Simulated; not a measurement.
# Ti5W: a closer look at a trial structure, part 2 of 3

Aim: for this structure of Ti5W, see whether it has a gap, which orbitals make up the states near it and how charge is shared, tighten the relaxation, test it by its phonons and see how the gap depends on the level of theory.

DFT PBE, scalar-relativistic, plane waves, PAW.

## Step 3: Tight relaxation for the response runs, on the response runs' mesh and smearing

Contents of input.yaml:

```yaml
crystal:
  lattice:
    - [1.5625829515, -2.326764035, 0.0]
    - [1.5625829515, 2.326764035, 0.0]
    - [0.0, 0.0, 13.9888006135]
  atoms:
    - { symbol: Ti, position: [0.0, 0.0, 0.8309447206] }
    - { symbol: Ti, position: [0.5, 0.5, 0.6577730836] }
    - { symbol: Ti, position: [0.5, 0.5, 0.3422269164] }
    - { symbol: Ti, position: [0.0, 0.0, 0.1690552794] }
    - { symbol: Ti, position: [0.5, 0.5, 0.0] }
    - { symbol: W, position: [0.0, 0.0, 0.5] }
basis:
  ecutwfc: 420
kpoints:
  mp_grid: { grid: [14, 14, 4] }
hamiltonian:
  xc: pbe
scf:
  occupations: { method: fermi_dirac, width: 0.15 }
output:
  forces: true
  stress: true
  eigenvalues: true
relax:
  adjacent_minimum: "off"
  f_tol: 0.001
  max_steps: 60
  cell: { stress_tol: 0.01 }
```

The run is started by

```sh
dft run input.yaml --threads 1 --pin off --max-ram 2560MiB --backend cpu --events-out ev --progress --plain --runs-dir out
```

The program printed:

```text
Warning: RAYON_NUM_THREADS=1 ignored (pool sized by the plan → 1); use --threads N
band count auto-derived: 46 (N_el = 74.0; filled up to band 37; 45 by the electrons, moments and atoms)
Engine: dft, x86_64-unknown-linux-gnu
Pseudopotentials: kind: paw
Pseudopotential: Ti, paw, valence charge 12, recommended cutoff 420 eV (normal), Ti.paw
Pseudopotential: W, paw, valence charge 14, recommended cutoff 420 eV (normal), W.paw
Functional definition: PBE
  parameter kappa = 0.804
  parameter beta = 0.06672455060314922
  exchange = pbe_x(kappa = kappa, mu = beta*pi^2/3)
  correlation = pbe_c(beta = beta)
Crystal: 6 atoms, lattice volume = 101.720 Å³
Basis set: ecut = 420 eV, 1997 PW (Γ), exchange–correlation on 40×40×192 points (8 copies of the dense FFT grid, shifted against one another)
Bands: 46, of which v1, the nominal top of the filled ones, is band 37 counted from 1 (36 counted from 0)
Symmetry: 8 space group operations
Space group: Cmmm (ITA 65), of the structure as read, at distance tolerance 4.7e-5 Å
k-points: 171 of 784
Non-local potential: Ti, projectors of the file, l = 0: 3, l = 1: 2, l = 2: 3, l = 3: 1
Non-local potential: W, projectors of the file, l = 0: 3, l = 1: 2, l = 2: 2, l = 3: 1
PAW form: soft (Blöchl's): semilocal exchange-correlation on the pseudo side does not see the compensation charge
PAW one-centre angular grid: Ti, 590 points (default); XC on 64 Gauss nodes
PAW one-centre angular grid: W, 590 points (default); XC on 64 Gauss nodes
Initial density: superposition of atomic densities (neutral atoms: chi_scale 0, normalization atom), corrected by the library's trained network
Initial wavefunctions: pseudopotential atomic-orbital guess
Functional: x = pbe(κ = 0.804, μ = 0.2195149727645171), c = pbe(β = 0.06672455060314922)
SCF iter   1: F=—  HF=-22883.186125 eV  |F-HF|=—  |Δ(HF+E_count)|=         —  Δρ=1.29e-2  dr2=2.52e0  ethr=1.77e-3  ⟨swp⟩=5.2  Hψ=29038  notcnv=0
preconditioner: auto → Kerker (q_TF=auto, 2.587 Å⁻¹)  [metal: Δε(μ)=0.003 eV  Ē_g=2.974 eV  σ=0.150 eV  W_gap=0.00  n_scr=30 (ndim 8)  ℏωp=18.8 eV  f_vac=0.000  D(μ)=11.62/eV (n_scr^D=152)]
SCF iter   2: F=—  HF=-22883.161069 eV  |F-HF|=—  |Δ(HF+E_count)|=   2.51e-2  Δρ=5.35e-3  dr2=4.55e-1  ethr=1.77e-3  ⟨swp⟩=1.0  Hψ=9241  notcnv=0
SCF iter   3: F=—  HF=-22883.155485 eV  |F-HF|=—  |Δ(HF+E_count)|=   5.58e-3  Δρ=7.63e-4  dr2=8.97e-4  ethr=6.15e-4  ⟨swp⟩=1.0  Hψ=7866  notcnv=0
SCF iter   4: F=—  HF=-22883.155495 eV  |F-HF|=—  |Δ(HF+E_count)|=   1.00e-5  Δρ=2.19e-4  dr2=4.14e-5  ethr=1.21e-6  ⟨swp⟩=2.0  Hψ=9818  notcnv=0  defer=1
SCF iter   5: F=—  HF=-22883.155519 eV  |F-HF|=—  |Δ(HF+E_count)|=   2.41e-5  Δρ=4.87e-5  dr2=2.18e-6  ethr=5.60e-8  ⟨swp⟩=2.9  Hψ=15737  notcnv=0
SCF iter   6: F=—  HF=-22883.155519 eV  |F-HF|=—  |Δ(HF+E_count)|=   9.82e-8  Δρ=1.32e-5  dr2=2.56e-7  ethr=2.95e-9  ⟨swp⟩=2.0  Hψ=8801  notcnv=0
SCF iter   7: F=-22883.155519 eV  HF=-22883.155519 eV  |F-HF|=6.62e-9  |Δ(HF+E_count)|=   5.10e-9  Δρ=2.95e-6  dr2=9.99e-9  ethr=1.35e-10  ⟨swp⟩=8.3  Hψ=28202  notcnv=0
SCF 1 converged in 7 iterations: F = -22883.155519 eV  dr2 = 9.99e-9
relax step   1: F+E_penalty+E_count = -22883.15551889 eV  Δ(F+E_penalty+E_count) = +0.000e0 eV  max|allowed force component| = 1.497e-2 eV/Å  Δτ_max = 0.0000 Å  P = +0.730 GPa  Ω = 101.720 Å³  (7 SCF iters, dr2 threshold 1.00e-7 eV, accepted)
Crystal: 6 atoms, lattice volume = 103.085 Å³
Basis set: ecut = 420 eV, 2037 PW (Γ), exchange–correlation on 40×40×192 points (8 copies of the dense FFT grid, shifted against one another)
Initial density: handed on by an earlier stage of this run
Initial wavefunctions: those handed on with the density
SCF iter   1: F=—  HF=-22883.200496 eV  |F-HF|=—  |Δ(HF+E_count)|=         —  Δρ=1.26e-2  dr2=3.65e0  ethr=3.10e-3  ⟨swp⟩=10.7  Hψ=29759  notcnv=0
preconditioner: auto → Kerker (q_TF=auto, 2.582 Å⁻¹)  [metal: Δε(μ)=0.001 eV  Ē_g=2.994 eV  σ=0.150 eV  W_gap=0.00  n_scr=30 (ndim 8)  ℏωp=18.6 eV  f_vac=0.000  D(μ)=11.74/eV (n_scr^D=152)]
SCF iter   2: F=—  HF=-22883.164742 eV  |F-HF|=—  |Δ(HF+E_count)|=   3.58e-2  Δρ=5.42e-3  dr2=7.15e-1  ethr=3.10e-3  ⟨swp⟩=1.1  Hψ=9244  notcnv=0
SCF iter   3: F=—  HF=-22883.155846 eV  |F-HF|=—  |Δ(HF+E_count)|=   8.90e-3  Δρ=7.46e-4  dr2=8.17e-4  ethr=9.66e-4  ⟨swp⟩=1.0  Hψ=7866  notcnv=0
SCF iter   4: F=—  HF=-22883.155821 eV  |F-HF|=—  |Δ(HF+E_count)|=   2.52e-5  Δρ=1.65e-4  dr2=8.03e-5  ethr=1.10e-6  ⟨swp⟩=2.0  Hψ=10043  notcnv=0
SCF iter   5: F=—  HF=-22883.155835 eV  |F-HF|=—  |Δ(HF+E_count)|=   1.46e-5  Δρ=4.49e-5  dr2=4.20e-6  ethr=1.08e-7  ⟨swp⟩=1.7  Hψ=8429  notcnv=0
SCF iter   6: F=-22883.155835 eV  HF=-22883.155835 eV  |F-HF|=5.77e-8  |Δ(HF+E_count)|=   5.33e-8  Δρ=1.00e-5  dr2=9.48e-8  ethr=8.11e-10  ⟨swp⟩=9.6  Hψ=32515  notcnv=0
SCF 2 converged in 6 iterations: F = -22883.155835 eV  dr2 = 9.48e-8
relax step   2: F+E_penalty+E_count = -22883.15583515 eV  Δ(F+E_penalty+E_count) = -3.163e-4 eV  max|allowed force component| = 1.792e-2 eV/Å  Δτ_max = 0.0055 Å  P = -0.979 GPa  Ω = 103.085 Å³  energy of the carried Pulay correction = -2.033e-4 eV  (6 SCF iters, dr2 threshold 6.00e-7 eV, accepted)
Crystal: 6 atoms, lattice volume = 102.343 Å³
iter 1 solved again at ethr=1.26e-3 eV; its pass at ethr=3.10e-3 eV (dr2=9.35e-1 eV) is discarded
SCF iter   1: F=—  HF=-22883.169540 eV  |F-HF|=—  |Δ(HF+E_count)|=         —  Δρ=6.42e-3  dr2=9.36e-1  ethr=1.26e-3  ⟨swp⟩=1.0  Hψ=31728  notcnv=0
preconditioner: auto → Kerker (q_TF=auto, 2.585 Å⁻¹)  [metal: Δε(μ)=0.003 eV  Ē_g=2.969 eV  σ=0.150 eV  W_gap=0.01  n_scr=30 (ndim 8)  ℏωp=18.7 eV  f_vac=0.000  D(μ)=11.79/eV (n_scr^D=152)]
SCF iter   2: F=—  HF=-22883.160622 eV  |F-HF|=—  |Δ(HF+E_count)|=   8.92e-3  Δρ=2.76e-3  dr2=1.83e-1  ethr=1.26e-3  ⟨swp⟩=1.0  Hψ=7866  notcnv=0
SCF iter   3: F=—  HF=-22883.158363 eV  |F-HF|=—  |Δ(HF+E_count)|=   2.26e-3  Δρ=3.78e-4  dr2=2.82e-4  ethr=2.47e-4  ⟨swp⟩=1.0  Hψ=7866  notcnv=0
SCF iter   4: F=—  HF=-22883.158379 eV  |F-HF|=—  |Δ(HF+E_count)|=   1.56e-5  Δρ=7.59e-5  dr2=5.16e-6  ethr=3.81e-7  ⟨swp⟩=2.1  Hψ=9841  notcnv=0
SCF iter   5: F=—  HF=-22883.158379 eV  |F-HF|=—  |Δ(HF+E_count)|=   3.48e-8  Δρ=1.95e-5  dr2=7.05e-7  ethr=6.97e-9  ⟨swp⟩=2.2  Hψ=11722  notcnv=0
SCF iter   6: F=-22883.158379 eV  HF=-22883.158379 eV  |F-HF|=2.59e-8  |Δ(HF+E_count)|=   1.17e-9  Δρ=5.15e-6  dr2=3.26e-8  ethr=8.11e-10  ⟨swp⟩=8.6  Hψ=29941  notcnv=0
SCF 3 converged in 6 iterations: F = -22883.158379 eV  dr2 = 3.26e-8
relax step   3: F+E_penalty+E_count = -22883.15837898 eV  Δ(F+E_penalty+E_count) = -2.544e-3 eV  max|allowed force component| = 5.438e-3 eV/Å  Δτ_max = 0.0021 Å  P = -0.057 GPa  Ω = 102.343 Å³  energy of the carried Pulay correction = -9.306e-5 eV  (6 SCF iters, dr2 threshold 6.00e-7 eV, accepted)
Crystal: 6 atoms, lattice volume = 102.283 Å³
Basis set: ecut = 420 eV, 1993 PW (Γ), exchange–correlation on 40×40×192 points (8 copies of the dense FFT grid, shifted against one another)
iter 1 solved again at ethr=2.87e-5 eV; its pass at ethr=3.10e-3 eV (dr2=2.13e-2 eV) is discarded
SCF iter   1: F=—  HF=-22883.158696 eV  |F-HF|=—  |Δ(HF+E_count)|=         —  Δρ=1.01e-3  dr2=2.13e-2  ethr=2.87e-5  ⟨swp⟩=1.0  Hψ=30375  notcnv=0
preconditioner: auto → Kerker (q_TF=auto, 2.585 Å⁻¹)  [metal: Δε(μ)=0.004 eV  Ē_g=2.983 eV  σ=0.150 eV  W_gap=0.01  n_scr=30 (ndim 8)  ℏωp=18.7 eV  f_vac=0.000  D(μ)=11.79/eV (n_scr^D=152)]
SCF iter   2: F=—  HF=-22883.158512 eV  |F-HF|=—  |Δ(HF+E_count)|=   1.84e-4  Δρ=4.33e-4  dr2=4.08e-3  ethr=2.87e-5  ⟨swp⟩=1.0  Hψ=7866  notcnv=0
SCF iter   3: F=—  HF=-22883.158461 eV  |F-HF|=—  |Δ(HF+E_count)|=   5.13e-5  Δρ=5.92e-5  dr2=6.28e-6  ethr=5.52e-6  ⟨swp⟩=1.0  Hψ=7866  notcnv=0
SCF iter   4: F=—  HF=-22883.158468 eV  |F-HF|=—  |Δ(HF+E_count)|=   7.46e-6  Δρ=1.22e-5  dr2=1.51e-7  ethr=8.48e-9  ⟨swp⟩=1.9  Hψ=9049  notcnv=0
iter 5 did not close the SCF: its close was put off for the readings that it lacked (scf_convergence_deferred on its scf_iter line)
SCF iter   5: F=-22883.158468 eV  HF=-22883.158468 eV  |F-HF|=1.23e-8  |Δ(HF+E_count)|=   4.20e-9  Δρ=2.83e-6  dr2=1.65e-8  ethr=2.05e-10  ⟨swp⟩=2.0  Hψ=10749  notcnv=0
SCF iter   6: F=-22883.158468 eV  HF=-22883.158468 eV  |F-HF|=3.64e-10  |Δ(HF+E_count)|=  1.06e-10  Δρ=6.48e-7  dr2=4.67e-10  ethr=2.23e-11  ⟨swp⟩=4.3  Hψ=26321  notcnv=0
SCF 4 converged in 6 iterations: F = -22883.158468 eV  dr2 = 4.67e-10
relax step   4: F+E_penalty+E_count = -22883.15846832 eV  Δ(F+E_penalty+E_count) = -8.933e-5 eV  max|allowed force component| = 3.658e-3 eV/Å  Δτ_max = 0.0011 Å  P = +0.007 GPa  Ω = 102.283 Å³  energy of the carried Pulay correction = -8.420e-5 eV  (6 SCF iters, dr2 threshold 2.38e-8 eV, accepted)
Crystal: 6 atoms, lattice volume = 102.274 Å³
iter 1 solved again at ethr=1.24e-5 eV; its pass at ethr=3.10e-3 eV (dr2=9.15e-3 eV) is discarded
SCF iter   1: F=—  HF=-22883.158582 eV  |F-HF|=—  |Δ(HF+E_count)|=         —  Δρ=6.82e-4  dr2=9.16e-3  ethr=1.24e-5  ⟨swp⟩=1.0  Hψ=30393  notcnv=0
preconditioner: auto → Kerker (q_TF=auto, 2.585 Å⁻¹)  [metal: Δε(μ)=0.002 eV  Ē_g=2.983 eV  σ=0.150 eV  W_gap=0.00  n_scr=30 (ndim 8)  ℏωp=18.7 eV  f_vac=0.000  D(μ)=11.80/eV (n_scr^D=152)]
SCF iter   2: F=—  HF=-22883.158508 eV  |F-HF|=—  |Δ(HF+E_count)|=   7.39e-5  Δρ=2.90e-4  dr2=1.72e-3  ethr=1.24e-5  ⟨swp⟩=1.0  Hψ=7866  notcnv=0
SCF iter   3: F=—  HF=-22883.158487 eV  |F-HF|=—  |Δ(HF+E_count)|=   2.03e-5  Δρ=3.93e-5  dr2=2.44e-6  ethr=2.33e-6  ⟨swp⟩=1.0  Hψ=7866  notcnv=0
SCF iter   4: F=—  HF=-22883.158490 eV  |F-HF|=—  |Δ(HF+E_count)|=   2.68e-6  Δρ=8.39e-6  dr2=7.23e-8  ethr=3.30e-9  ⟨swp⟩=1.8  Hψ=8941  notcnv=0
SCF iter   5: F=—  HF=-22883.158490 eV  |F-HF|=—  |Δ(HF+E_count)|=   1.78e-9  Δρ=1.88e-6  dr2=8.07e-9  ethr=9.77e-11  ⟨swp⟩=2.0  Hψ=10608  notcnv=0
SCF iter   6: F=-22883.158490 eV  HF=-22883.158490 eV  |F-HF|=8.73e-11  |Δ(HF+E_count)|=  7.28e-12  Δρ=4.23e-7  dr2=1.36e-10  ethr=4.67e-12  ⟨swp⟩=6.0  Hψ=26856  notcnv=0
SCF 5 converged in 6 iterations: F = -22883.158490 eV  dr2 = 1.36e-10
relax step   5: F+E_penalty+E_count = -22883.15849013 eV  Δ(F+E_penalty+E_count) = -2.182e-5 eV  max|allowed force component| = 9.142e-4 eV/Å  Δτ_max = 0.0012 Å  P = +0.007 GPa  Ω = 102.274 Å³  energy of the carried Pulay correction = -8.285e-5 eV  (6 SCF iters, dr2 threshold 3.45e-9 eV, accepted)
Crystal: 6 atoms, lattice volume = 102.276 Å³
iter 1 solved again at ethr=6.90e-9 eV; its pass at ethr=3.10e-3 eV (dr2=5.11e-6 eV) is discarded
SCF iter   1: F=—  HF=-22883.158480 eV  |F-HF|=—  |Δ(HF+E_count)|=         —  Δρ=1.99e-5  dr2=5.33e-6  ethr=6.90e-9  ⟨swp⟩=2.3  Hψ=36088  notcnv=0
preconditioner: auto → Kerker (q_TF=auto, 2.585 Å⁻¹)  [metal: Δε(μ)=0.002 eV  Ē_g=2.984 eV  σ=0.150 eV  W_gap=0.00  n_scr=30 (ndim 8)  ℏωp=18.7 eV  f_vac=0.000  D(μ)=11.80/eV (n_scr^D=152)]
SCF iter   2: F=—  HF=-22883.158490 eV  |F-HF|=—  |Δ(HF+E_count)|=   9.94e-6  Δρ=8.89e-6  dr2=9.30e-7  ethr=6.90e-9  ⟨swp⟩=1.0  Hψ=7866  notcnv=0
SCF iter   3: F=—  HF=-22883.158490 eV  |F-HF|=—  |Δ(HF+E_count)|=   1.92e-8  Δρ=1.54e-6  dr2=3.12e-9  ethr=1.26e-9  ⟨swp⟩=1.0  Hψ=7866  notcnv=0
iter 4 did not close the SCF: its close was put off for the readings that it lacked (scf_convergence_deferred on its scf_iter line)
SCF iter   4: F=-22883.158490 eV  HF=-22883.158490 eV  |F-HF|=2.33e-10  |Δ(HF+E_count)|=  4.80e-10  Δρ=4.93e-7  dr2=3.26e-10  ethr=4.21e-12  ⟨swp⟩=2.5  Hψ=12249  notcnv=0
iter 5 did not close the SCF: its close was put off for the readings that it lacked (scf_convergence_deferred on its scf_iter line)
SCF iter   5: F=-22883.158490 eV  HF=-22883.158490 eV  |F-HF|=2.18e-11  |Δ(HF+E_count)|=  5.09e-11  Δρ=1.11e-7  dr2=1.98e-11  ethr=1.00e-12  ⟨swp⟩=1.4  Hψ=9582  notcnv=0
SCF iter   6: F=-22883.158490 eV  HF=-22883.158490 eV  |F-HF|=3.64e-12  |Δ(HF+E_count)|=  3.64e-12  Δρ=2.81e-8  dr2=7.24e-13  ethr=1.00e-12  ⟨swp⟩=2.0  Hψ=17971  notcnv=0
SCF 6 converged in 6 iterations: F = -22883.158490 eV  dr2 = 7.24e-13
relax step   6: F+E_penalty+E_count = -22883.15849028 eV  Δ(F+E_penalty+E_count) = -1.489e-7 eV  max|allowed force component| = 7.866e-4 eV/Å  Δτ_max = 0.0001 Å  P = +0.004 GPa  Ω = 102.276 Å³  energy of the carried Pulay correction = -8.313e-5 eV  (6 SCF iters, dr2 threshold 4.48e-10 eV, accepted)
Initial wavefunctions: pseudopotential atomic-orbital guess (no wavefunctions were taken with the density)
iter 1 solved again at ethr=7.82e-7 eV; its pass at ethr=3.10e-3 eV (dr2=5.79e-4 eV) is discarded
SCF iter   1: F=—  HF=-22883.158550 eV  |F-HF|=—  |Δ(HF+E_count)|=         —  Δρ=6.88e-5  dr2=1.28e-7  ethr=7.82e-7  ⟨swp⟩=3.2  Hψ=46086  notcnv=0
eigensolver tolerance schedule: the retry pair's looser diagonalisation over-reported the residual by 4522.47 of it (diagonalisation noise at an unbounded share of the residual, at the tolerance the schedule requests for it); recorded, not acted on — ethr = c·dr2/N_el stays at c = 1.0e-1
preconditioner: auto → Kerker (q_TF=auto, 2.585 Å⁻¹)  [metal: Δε(μ)=0.002 eV  Ē_g=2.985 eV  σ=0.150 eV  W_gap=0.00  n_scr=30 (ndim 8)  ℏωp=18.7 eV  f_vac=0.000  D(μ)=11.80/eV (n_scr^D=152)]
SCF iter   2: F=—  HF=-22883.158568 eV  |F-HF|=—  |Δ(HF+E_count)|=   1.76e-5  Δρ=3.50e-5  dr2=3.51e-8  ethr=1.73e-10  ⟨swp⟩=2.9  Hψ=16151  notcnv=0
SCF iter   3: F=—  HF=-22883.158571 eV  |F-HF|=—  |Δ(HF+E_count)|=   2.66e-6  Δρ=1.70e-6  dr2=1.95e-9  ethr=4.74e-11  ⟨swp⟩=1.9  Hψ=11447  notcnv=0
SCF iter   4: F=—  HF=-22883.158571 eV  |F-HF|=—  |Δ(HF+E_count)|=   4.61e-9  Δρ=3.59e-7  dr2=2.54e-10  ethr=2.63e-12  ⟨swp⟩=1.1  Hψ=7889  notcnv=0
SCF iter   5: F=—  HF=-22883.158571 eV  |F-HF|=—  |Δ(HF+E_count)|=  3.64e-12  Δρ=5.91e-8  dr2=2.42e-12  ethr=1.00e-12  ⟨swp⟩=1.0  Hψ=7866  notcnv=0
SCF iter   6: F=-22883.158571 eV  HF=-22883.158571 eV  |F-HF|=0.00e0  |Δ(HF+E_count)|=  1.46e-11  Δρ=1.32e-8  dr2=3.81e-13  ethr=1.00e-12  ⟨swp⟩=6.8  Hψ=30299  notcnv=0
SCF 7 converged in 6 iterations: F = -22883.158571 eV  dr2 = 3.81e-13
relax step   7: F+E_penalty+E_count = -22883.15857069 eV  Δ(F+E_penalty+E_count) = -8.041e-5 eV  max|allowed force component| = 7.753e-4 eV/Å  Δτ_max = 0.0000 Å  P = +0.004 GPa  Ω = 102.276 Å³  stress off target by 5.03e-3 GPa  SCF on the basis re-selected at this cell (its energy is not comparable with the rows above)  (6 SCF iters)
basis re-selected at this cell: Δ(F+E_penalty+E_count) = -8.041e-5 eV, ΔP = -0.001 GPa vs the last step (what re-selecting the basis moved, of the pressure what is left beyond the Pulay correction that the steps carried, after the strain that the cell walked since its last selection, with what the two solves' SCF thresholds leave and, on support functions, any second-order correction that the steps lacked; it is no measure of the basis error at this ecutwfc). This SCF's stress stands 5.03e-3 GPa from its target on what of the cell is left free (relax.cell.stress_tol is 1.00e-2 GPa) and its largest allowed force component is 7.75e-4 eV/Å (relax.f_tol is 1.00e-3 eV/Å): within both
SCF converged after 6 iterations
Free energy (F): -22883.158571 eV
Harris-Foulkes:  -22883.158571 eV  (|F-HF|=0.00e0)
Internal energy: -22882.305514 eV  (E = F + TS)
E sigma→0 (E₀):  -22882.732042 eV
Entropy (-TS):   -0.853057 eV (-142.176 meV/atom)
Fermi energy:    14.544872 eV
--- Per-component energies (eV) ---
  E_band       = -881.881123
  E_kinetic    = 1813.238416
  E_local      = -4910.595672  (includes V_loc(G=0)·N_el)
  E_nonlocal   = 42.902451
  E_hartree    = 2000.672857
  E_xc         = -753.911294
  E_vxc        = -848.086389  (∫ρ·V_xc dr)
  E_paw        = -13801.297849  (= ΣΔE_a)
  E_vpaw       = -980.686197  (= ΣTr[D̂ρ^β])
  E_aug_tail   = 0.000555  (compensation charges beyond the density's cutoff)
  E_ewald      = -7273.314978
  E_smearing   = -0.853057  (= −TS)
  E_closure    = -0.000000  (closes the sum)
  Σ components = -22883.158571   (vs F -22883.158571, Δ=0.00e0)
--- Forces (eV/Å), atoms counted from 1 ---
  atom   1  Ti    -0.00000000     0.00000000     0.00030696
  atom   2  Ti     0.00000000     0.00000000     0.00077532
  atom   3  Ti    -0.00000000    -0.00000000    -0.00077532
  atom   4  Ti     0.00000000     0.00000000    -0.00030696
  atom   5  Ti     0.00000000     0.00000000     0.00000000
  atom   6  W      0.00000000     0.00000000     0.00000000
  max |Σ_I F_I| component: 6.90e-30 eV/Å
--- Stress (GPa, compression-positive) ---
        0.003449       0.000000       0.000000
        0.000000       0.002530       0.000000
        0.000000       0.000000       0.005031
  P = ⅓ Tr σ = 0.0037 GPa (0.037 kbar)
--- Band table (eV; the first three rows and the last of 171) ---
  k-point 0: bands = ["-58.7679", "-41.9372", "-41.9063", "-41.8564", "-41.8289", "-41.8221", "-23.0762", "-22.7150", "-22.5597", "-18.4267", "-18.2886", "-18.0949", "-17.9910", "-17.9840", "-17.9401", "-17.8742", "-17.8667", "-17.8468", "-17.8248", "-17.8021", "-17.8015", "-17.7923", "-17.7671", "-17.7670", "7.3962", "9.0027", "9.5082", "10.5501", "11.3822", "11.7762", "12.9408", "14.2756", "14.5050", "14.6789", "14.8443", "14.8572", "15.0212", "15.1287", "15.1467", "15.1996", "15.2145", "15.5306", "15.7147", "16.1408", "16.4132", "16.7171"]
  k-point 1: bands = ["-58.7679", "-41.9372", "-41.9063", "-41.8566", "-41.8285", "-41.8224", "-23.0762", "-22.7150", "-22.5597", "-18.4289", "-18.2806", "-18.1111", "-17.9842", "-17.9760", "-17.9395", "-17.8760", "-17.8712", "-17.8444", "-17.8259", "-17.8021", "-17.8015", "-17.7923", "-17.7671", "-17.7671", "7.4009", "8.9125", "9.6709", "10.5032", "11.2401", "11.8787", "12.9408", "14.3404", "14.4857", "14.7319", "14.8152", "14.8993", "14.9870", "15.0247", "15.1376", "15.2338", "15.3115", "15.5070", "15.6335", "16.0111", "16.6423", "16.7123"]
  k-point 2: bands = ["-58.7679", "-41.9373", "-41.9062", "-41.8567", "-41.8280", "-41.8228", "-23.0762", "-22.7150", "-22.5597", "-18.4310", "-18.2720", "-18.1259", "-17.9843", "-17.9624", "-17.9389", "-17.8777", "-17.8766", "-17.8418", "-17.8272", "-17.8021", "-17.8015", "-17.7923", "-17.7671", "-17.7671", "7.4058", "8.8465", "9.8363", "10.4261", "11.1358", "11.9464", "12.9408", "14.4207", "14.4711", "14.7749", "14.8085", "14.8955", "14.9245", "15.0201", "15.1471", "15.2395", "15.3961", "15.4605", "15.5417", "15.9335", "16.7173", "16.8255"]
  k-point 170: bands = ["-58.6807", "-41.8028", "-41.7806", "-41.7397", "-41.7101", "-41.7086", "-23.4681", "-23.0559", "-22.9107", "-18.4929", "-18.4474", "-18.3976", "-18.3596", "-18.3337", "-18.2396", "-18.2248", "-18.1720", "-18.1242", "-18.1065", "-18.0645", "-18.0434", "-18.0103", "-17.9010", "-17.8449", "10.3028", "11.1212", "11.8012", "12.2797", "12.5031", "12.6031", "12.8392", "12.9244", "13.2440", "13.3831", "13.5105", "14.6621", "14.9811", "15.0323", "15.8581", "15.9270", "16.1984", "16.3412", "16.7204", "16.9912", "17.8692", "18.0575"]
--- Relaxed structure (6 steps of the walk, 6 accepted, 1 SCFs on fresh bases) ---
  F+E_penalty+E_count = -22883.15857069 eV   max|allowed force component| = 7.753e-4 eV/Å   (the final SCF, on the basis selected at the relaxed cell)
  cell:  # Å, volume = 102.2760 Å³
    - [1.5798115163089541, -2.320468706887341, 7.111251877689831e-19]
    - [1.5798115163089541, 2.320468706887341, -7.11125187768977e-19]
    - [2.770300645514077e-32, -4.275374861094589e-18, 13.949630618380644]
  atoms:
    - { symbol: Ti, position: [1.2899913653021102e-20, -1.2899913653021006e-20, 0.8308674154500362] }
    - { symbol: Ti, position: [0.5, 0.5, 0.6577228617346845] }
    - { symbol: Ti, position: [0.5, 0.5, 0.34227713826531553] }
    - { symbol: Ti, position: [-1.2899913653021126e-20, 1.289991365302115e-20, 0.16913258454996383] }
    - { symbol: Ti, position: [0.5, 0.5, 1.2836767767253422e-20] }
    - { symbol: W, position: [0.0, 9.62964972193618e-35, 0.5] }
```

It took 12 min on 1 thread of Intel Xeon at 2.50GHz (Skylake/Cascade Lake), shared host; peak memory 0.81 GiB.

Step by step:

```csv
step,E - E(step 1) (eV/cell),largest force component (eV/Å),pressure (GPa),volume (Å³)
1,0.0000,0.0150,0.73,101.72
2,-0.0003,0.0179,-0.98,103.09
3,-0.0029,0.0054,-0.06,102.34
4,-0.0029,0.0037,0.01,102.28
5,-0.0030,0.0009,0.01,102.27
6,-0.0030,0.0008,0.00,102.28
7,-0.0031,0.0008,0.00,102.28
```

Step 1 is the start. Step 7 repeats the geometry before it on a plane-wave basis chosen anew for that cell, so its energy need not be comparable with the rows above.

Lengths and angles in the start's conventional setting:

|  | before | after | change |
| --- | --- | --- | --- |
| a (Å) | 3.125 | 3.160 | +1.1 % |
| b (Å) | 4.654 | 4.641 | -0.3 % |
| c (Å) | 13.989 | 13.950 | -0.3 % |
| volume (Å³/atom) | 16.95 | 17.05 | +0.5 % |
| shortest distance (Å) | 2.704 | 2.709 | +0.2 % |
| space group (0.01 Å) | Cmmm | Cmmm | same |

Forces and stress were held to the start's 8 operations: a distortion of lower symmetry was not tested.

[end of part 2 of 3]
